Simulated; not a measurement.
# Ionising oxygen step by step, O to O⁷⁺

Wanted: the ionisation ladder of oxygen and its errors against NIST. Each value is a difference of total energies (Δ-SCF).

Method: Dirac Kohn-Sham, relativistic LDA (MacDonald-Vosko exchange, VWN5 correlation), spin-unpolarised, spherical densities, finite nucleus; open shells fill j = l - 1/2 first. Code: a radial shooting solver on a logarithmic mesh, Libxc functionals.

## (1) What is computed

| Property | Result |
| --- | --- |
| element | oxygen (Z = 8) |
| charges | 0 to 7 |
| first configuration | [He] 2s2 2p4 |
| last configuration | 1s1 |

## (2) O, [He] 2s2 2p4

Input:

```text
Z 8
configuration [He] 2s2 2p4
relativity Dirac
functional lda_x_rel,vwn5
spin unpolarised
j_filling energy
nucleus finite rms 2.6991 fm
c 137.035999084
```

## (3) O⁺, [He] 2s2 2p3

Settings, as their differences from step 2:

```diff
@@ -1,3 +1,3 @@
 Z 8
-configuration [He] 2s2 2p4
+configuration [He] 2s2 2p3
 relativity Dirac
```

## (4) O²⁺, [He] 2s2 2p2

Settings, as their differences from step 3:

```diff
@@ -1,3 +1,3 @@
 Z 8
-configuration [He] 2s2 2p3
+configuration [He] 2s2 2p2
 relativity Dirac
```

## (5) O³⁺, [He] 2s2 2p1

Settings, as their differences from step 4:

```diff
@@ -1,3 +1,3 @@
 Z 8
-configuration [He] 2s2 2p2
+configuration [He] 2s2 2p1
 relativity Dirac
```

## (6) O⁴⁺, [He] 2s2

Settings, as their differences from step 5:

```diff
@@ -1,3 +1,3 @@
 Z 8
-configuration [He] 2s2 2p1
+configuration [He] 2s2
 relativity Dirac
```

## (7) O⁵⁺, [He] 2s1

Settings, as their differences from step 6:

```diff
@@ -1,3 +1,3 @@
 Z 8
-configuration [He] 2s2
+configuration [He] 2s1 2p0 3s0
 relativity Dirac
```

## (8) O⁶⁺, [He]

Settings, as their differences from step 7:

```diff
@@ -1,3 +1,3 @@
 Z 8
-configuration [He] 2s1 2p0 3s0
+configuration [He]
 relativity Dirac
```

## (9) O⁷⁺, 1s1

Settings, as their differences from step 8:

```diff
@@ -1,3 +1,3 @@
 Z 8
-configuration [He]
+configuration 1s1
 relativity Dirac
```

**Question.** What will these runs give? Wanted: for each run, species; configuration; Δ-SCF; −ε(HOMO); NIST; error.

The runs gave:

| species | configuration | Δ-SCF (eV) | −ε(HOMO) (eV) | NIST (eV) | error (%) |
| --- | --- | --- | --- | --- | --- |
| O | [He] 2s2 2p4 | 16.570 | 9.184 | 13.618 (exp.) | +21.7 |
| O⁺ | [He] 2s2 2p3 | 33.693 | 24.572 | 35.121 (exp.) | -4.1 |
| O²⁺ | [He] 2s2 2p2 | 54.007 | 43.385 | 54.936 (semi-emp.) | -1.7 |
| O³⁺ | [He] 2s2 2p1 | 77.014 | 65.086 | 77.414 (exp.) | -0.5 |
| O⁴⁺ | [He] 2s2 | 113.80 | 102.24 | 113.90 (exp.) | -0.1 |
| O⁵⁺ | [He] 2s1 | 136.26 | 125.38 | 138.12 (semi-emp.) | -1.3 |
| O⁶⁺ | [He] | 743.93 | 687.38 | 739.33 (theory) | +0.6 |
| O⁷⁺ | 1s1 | 852.24 | 800.46 | 871.41 (theory) | -2.2 |

Reference values: NIST Atomic Spectra Database (exp. measured, semi-emp. semi-empirical, theory a theoretical value adopted there). Per unit of the charge left behind, the cost jumps most at O⁶⁺ ([He]): from 136.26 to 743.93 eV. There the highest level belongs to another shell. The Δ-SCF values miss the measured or semi-empirical entries by +2.3 % in the signed mean; the largest miss is +21.7 % (O). Minus the highest eigenvalue gives 55 to 94 % of the Δ-SCF value along the ladder. Spin polarisation and multiplet splitting are left out, so open shells lie too high by an amount that depends on their filling.

**Sources of the measured values.**

NIST Atomic Spectra Database reports: ionisation energy of O 13.6181 eV; ionisation energy of O⁺ 35.1211 eV; ionisation energy of O³⁺ 77.4135 eV; ionisation energy of O⁴⁺ 113.899 eV.

Timing: 8 timed runs behind this took 0.02 to 0.05 s of wall time each (median 0.04 s), on one thread (processor not recorded).
